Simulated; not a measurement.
# AlGeF (triplet): correlated methods under varied settings at distance Al2–Ge3 = 4.367 Å

What do other methods and options give for AlGeF (triplet) at this geometry, and how long do they take?

Method: the settings change from run to run; program: unnamed code, Gaussian basis.

36 further runs of the same task are left out: 11 for a known fault of the program, 18 that didn't finish, 7 set aside as unsound or not needed.

### 1 What is computed

The geometry derives from a PBE0/def2-TZVP stationary point (not a proven minimum). One bond is set to the value named and the two fragments are kept rigid. No spin-orbit coupling is included. The filled d shell of Ge may be among the frozen orbitals whatever the setting's name suggests; the logs give the count.

3 atoms, charge 0, spin multiplicity 3.

Atoms are counted from 1 here; the program's logs count them from 0.

Bond lengths: F1–Al2 1.648 Å.

As a file:

| atom | x (Å) | y (Å) | z (Å) |
| --- | --- | --- | --- |
| F1 | 0.00000 | 0.00000 | -2.55447 |
| Al2 | 0.00000 | 0.00000 | -0.90627 |
| Ge3 | 0.00000 | 0.00000 | 3.46073 |

### 2 NEVPT2(10,7)/STO-3G

in.yaml

```yaml
crystal:
  periodic: [false, false, false]
  atoms:
    - {symbol: F, position_ang: [0.000000, 0.000000, -2.554467]}
    - {symbol: Al, position_ang: [0.000000, 0.000000, -0.906267]}
    - {symbol: Ge, position_ang: [0.000000, 0.000000, 3.460733]}
basis:
  gaussian: {orbitals: STO-3G}
magnetization: {spin_polarized: false, initial_magnetization: 2}
correlation: {method: sc_nevpt2, electrons: valence, active_space: {window: {electrons: 10, orbitals: 7}}}
```

On the command line:

```
> dft run in.yaml --threads 1 --pin off --events-out ev --progress --plain --max-ram 2393MiB
```

The program printed:

```text
Functional definition: HF
  name "HF"
  cite "Fock, Z. Phys. 61, 126 (1930) doi:10.1007/BF01340294"
  parent pbe
  exchange = exact_x
  correlation = 0
331 factors; integrals over basis functions are off by at most 2.6e-5 eV
mean field evaluation 1: about -64997.4204 eV, gradient 1.8e1 eV
mean field evaluation 2: about -64997.4424 eV, gradient 1.8e1 eV
mean field evaluation 4: about -64999.2698 eV, gradient 7.8e-1 eV
mean field evaluation 8: about -64999.2744 eV, gradient 1.3e-5 eV
mean field evaluation 16: about -64999.2352 eV, gradient 1.7e-6 eV
mean field evaluation 32: about -64999.2681 eV, gradient 1.9e-1 eV
mean field -64999.27442793 eV, -2388.6792771358 hartree, gradient 1.9e-6 eV, S^2 2.000000; 7 other end points of the search recorded, 0 dependent functions left out
reference -64999.27442793 eV, -2388.6792771358 hartree; 28, 26 occupied and 4, 6 virtual orbitals, 331 factors
state -64999.63390014 eV, -2388.6924874959 hartree
state -64999.63390014 eV, -2388.6924874959 hartree; corrected -65000.63630899 eV, -2388.7293253417 hartree
state -64999.63037553 eV, -2388.6923579690 hartree
state -64999.63037553 eV, -2388.6923579690 hartree; corrected -65000.63580672 eV, -2388.7293068834 hartree
state -64999.63390014 eV, -2388.6924874959 hartree; corrected -65000.63630899 eV, -2388.7293253417 hartree
WARN: 2 active orbitals are nearly empty or full. The corrections depend on them more than the energy does, and are more stable in an active space without them
Total energy: -65000.63630899 eV, -2388.7293253417 hartree
```

Run time: 5.5 s. Hardware: 1 thread of Intel Xeon Platinum 8488C, shared host.

From the report: 90 determinants; active occupations 2.00, 2.00, 2.00, 1.96, 1.00, 1.00, 0.04. The report marks this result as in doubt.

### 3 CCSD(T) on UHF/cc-pVDZ

in.yaml

```yaml
crystal:
  periodic: [false, false, false]
  atoms:
    - {symbol: F, position_ang: [0.000000, 0.000000, -2.554467]}
    - {symbol: Al, position_ang: [0.000000, 0.000000, -0.906267]}
    - {symbol: Ge, position_ang: [0.000000, 0.000000, 3.460733]}
basis:
  gaussian: {orbitals: cc-pVDZ}
magnetization: {spin_polarized: true, initial_magnetization: 2}
correlation: {method: ccsd_t, electrons: outside_noble_gas}
accuracy: high
```

The command is unchanged.

The program printed:

```text
Functional definition: HF
  name "HF"
  cite "Fock, Z. Phys. 61, 126 (1930) doi:10.1007/BF01340294"
  parent pbe
  exchange = exact_x
  correlation = 0
1087 factors; integrals over basis functions are off by at most 7.6e-9 eV
mean field evaluation 1: about -65759.9639 eV, gradient 2.1e1 eV
mean field evaluation 2: about -65760.0018 eV, gradient 2.1e1 eV
mean field evaluation 4: about -65762.0269 eV, gradient 1.7e0 eV
mean field evaluation 8: about -65762.0804 eV, gradient 2.5e-1 eV
mean field evaluation 16: about -65762.0815 eV, gradient 1.6e-8 eV
mean field evaluation 32: about -65762.1807 eV, gradient 6.3e-5 eV
mean field evaluation 64: about -65762.0815 eV, gradient 6.1e-8 eV
mean field evaluation 96: about -65762.1765 eV, gradient 1.4e-1 eV
mean field evaluation 128: about -65757.8148 eV, gradient 7.8e0 eV
mean field evaluation 160: about -65759.2320 eV, gradient 1.3e0 eV
mean field evaluation 192: about -65759.3036 eV, gradient 2.1e-2 eV
mean field evaluation 224: about -65759.2618 eV, gradient 4.6e-4 eV
mean field evaluation 256: about -65758.9031 eV, gradient 3.8e0 eV
mean field evaluation 288: about -65762.1807 eV, gradient 3.0e-2 eV
mean field evaluation 320: about -65758.4861 eV, gradient 1.3e1 eV
mean field evaluation 352: about -65759.3032 eV, gradient 1.4e-1 eV
mean field evaluation 384: about -65759.2748 eV, gradient 8.6e-4 eV
mean field evaluation 416: about -65762.0815 eV, gradient 4.9e-8 eV
mean field evaluation 448: about -65762.1807 eV, gradient 1.5e-2 eV
mean field evaluation 480: about -65759.3036 eV, gradient 7.0e-4 eV
mean field evaluation 512: about -65759.4006 eV, gradient 4.2e-1 eV
mean field evaluation 544: about -65759.3687 eV, gradient 1.8e-1 eV
mean field evaluation 576: about -65759.3292 eV, gradient 4.9e-1 eV
mean field -65762.18074775 eV, -2416.7155672729 hartree, gradient 8.2e-9 eV, S^2 2.009470; 17 other end points of the search recorded, 0 dependent functions left out
determinant -65762.18074775 eV, -2416.7155672729 hartree, with singles and doubles -65770.47028290 eV, -2417.0202020707 hartree
determinant -65762.08151866 eV, -2416.7119206710 hartree, with singles and doubles -65770.39690407 eV, -2417.0175054485 hartree
determinant -65759.41503237 eV, -2416.6139291072 hartree, with singles and doubles -65766.85896074 eV, -2416.8874884290 hartree
determinant -65759.36959369 eV, -2416.6122592665 hartree, with singles and doubles -65766.83872476 eV, -2416.8867447705 hartree
determinant -65759.30357441 eV, -2416.6098331027 hartree, with singles and doubles -65766.72257144 eV, -2416.8824762147 hartree
determinant -65759.27481528 eV, -2416.6087762242 hartree, with singles and doubles -65766.69238762 eV, -2416.8813669797 hartree
determinant -65759.26178252 eV, -2416.6082972791 hartree, with singles and doubles -65766.68459849 eV, -2416.8810807345 hartree
determinant -65759.24187548 eV, -2416.6075657087 hartree, with singles and doubles -65766.66181313 eV, -2416.8802433882 hartree
determinant -65758.98355387 eV, -2416.5980725648 hartree, with singles and doubles -65768.25075816 eV, -2416.9386360410 hartree
determinant -65762.18074775 eV, -2416.7155672729 hartree, with singles and doubles -65770.47068255 eV, -2417.0202167574 hartree
determinant -65762.08151866 eV, -2416.7119206710 hartree, with singles and doubles -65770.39717935 eV, -2417.0175155645 hartree
20 core orbitals not correlated: weight in the atoms' cores, before any rotation towards them, 1.000 or more for the frozen orbitals, at most 0.000 for the correlated occupied ones
reference -65762.18074775 eV, -2416.7155672729 hartree; 8, 6 occupied and 31, 33 virtual orbitals, 1087 factors
second order -7.51127388 eV of doubles, -0.00000000 eV of singles
cycle   1  -8.28993354 eV  change    1.3e-6 eV  update   1.8e-6
cycle   2  -8.28993282 eV  change    7.2e-7 eV  update   1.2e-6
cycle   3  -8.28993239 eV  change    4.3e-7 eV  update   8.4e-7
cycle   4  -8.28993269 eV  change   -3.0e-7 eV  update   3.4e-7
cycle   5  -8.28993291 eV  change   -2.3e-7 eV  update   1.9e-7
cycle   6  -8.28993289 eV  change    2.6e-8 eV  update   7.8e-8
cycle   7  -8.28993284 eV  change    4.7e-8 eV  update   4.1e-8
cycle   8  -8.28993282 eV  change    1.7e-8 eV  update   2.8e-8
cycle   9  -8.28993278 eV  change    4.4e-8 eV  update   7.4e-8
cycle  10  -8.28993275 eV  change    2.9e-8 eV  update   3.0e-8
cycle  11  -8.28993274 eV  change    1.5e-8 eV  update   1.1e-8
cycle  12  -8.28993274 eV  change   -2.5e-9 eV  update   4.9e-9
cycle  13  -8.28993274 eV  change  -8.8e-10 eV  update   1.9e-9
cycle  14  -8.28993274 eV  change  -4.5e-10 eV  update  9.0e-10
perturbative correction -0.13828016 eV, -0.0050817023 hartree
Total energy: -65770.60896066 eV, -2417.0252983842 hartree
```

Wall time 40 s (1 thread of Intel Xeon Platinum 8488C, shared host).

From the report: ⟨S²⟩ of the determinant 2.009 (pure triplet: 2.00); correlation -8.4282 eV; T1 0.015; largest double amplitude 0.10.

### 4 CISD/cc-pVDZ

in.yaml

```yaml
crystal:
  periodic: [false, false, false]
  atoms:
    - {symbol: F, position_ang: [0.000000, 0.000000, -2.554467]}
    - {symbol: Al, position_ang: [0.000000, 0.000000, -0.906267]}
    - {symbol: Ge, position_ang: [0.000000, 0.000000, 3.460733]}
basis:
  gaussian: {orbitals: cc-pVDZ}
magnetization: {spin_polarized: false, initial_magnetization: 2}
correlation: {active_space: {ras: {orbitals: [11, 2, 31], electrons: 24, max_holes: 2, max_particles: 2}, fixed_orbitals: true}}
```

The command is unchanged.

The program printed:

```text
Functional definition: HF
  name "HF"
  cite "Fock, Z. Phys. 61, 126 (1930) doi:10.1007/BF01340294"
  parent pbe
  exchange = exact_x
  correlation = 0
640 factors; integrals over basis functions are off by at most 8.8e-4 eV
mean field evaluation 1: about -65759.8964 eV, gradient 3.0e1 eV
mean field evaluation 2: about -65759.8995 eV, gradient 3.0e1 eV
mean field evaluation 4: about -65761.9745 eV, gradient 1.4e0 eV
mean field evaluation 8: about -65761.9878 eV, gradient 8.9e-4 eV
mean field evaluation 16: about -65761.9878 eV, gradient 1.3e-4 eV
mean field evaluation 32: about -65762.0860 eV, gradient 3.5e-5 eV
mean field evaluation 64: about -65762.0094 eV, gradient 3.8e-1 eV
mean field -65762.08596727 eV, -2416.7120841545 hartree, gradient 2.0e-6 eV, S^2 2.000000; 7 other end points of the search recorded, 0 dependent functions left out
reference -65762.08596727 eV, -2416.7120841545 hartree; 28, 26 occupied and 31, 33 virtual orbitals, 640 factors
state -65769.99134271 eV, -2417.0026013434 hartree
Total energy: -65769.99134271 eV, -2417.0026013434 hartree
```

Wall time 78 s (1 thread of Intel Xeon Platinum 8488C, shared host).

From the report: 246,306 determinants.

### 5 The runs in one table

Where basis and cores are those of an earlier UCCSDT(Q)/cc-pVDZ run (-65770.6422 eV), and the state is the same kind, the miss against it is given. † marks a result that the program doubts.

| level | correlated | functions | energy (eV) | from UCCSDT(Q) (meV) | time |
| --- | --- | --- | --- | --- | --- |
| NEVPT2(10,7)/STO-3G † | valence | 32 | -65000.6363 |  | 5.5 s |
| CCSD(T) on UHF/cc-pVDZ | outside noble gas | 59 | -65770.6090 | 33.3 | 40 s |
| CISD/cc-pVDZ | valence | 59 | -65769.9913 |  | 78 s |

### 6 What came out

| quantity | value |
| --- | --- |
| runs | 3 |
| quickest | NEVPT2(10,7)/STO-3G †, 5.5 s |
| slowest | CISD/cc-pVDZ, 78 s |

What this shows: Total energies in different bases, with other cores or another treatment of relativity can't be set against each other. CISD/cc-pVDZ took 14 times as long as NEVPT2(10,7)/STO-3G †; the jobs differ in more than the method.
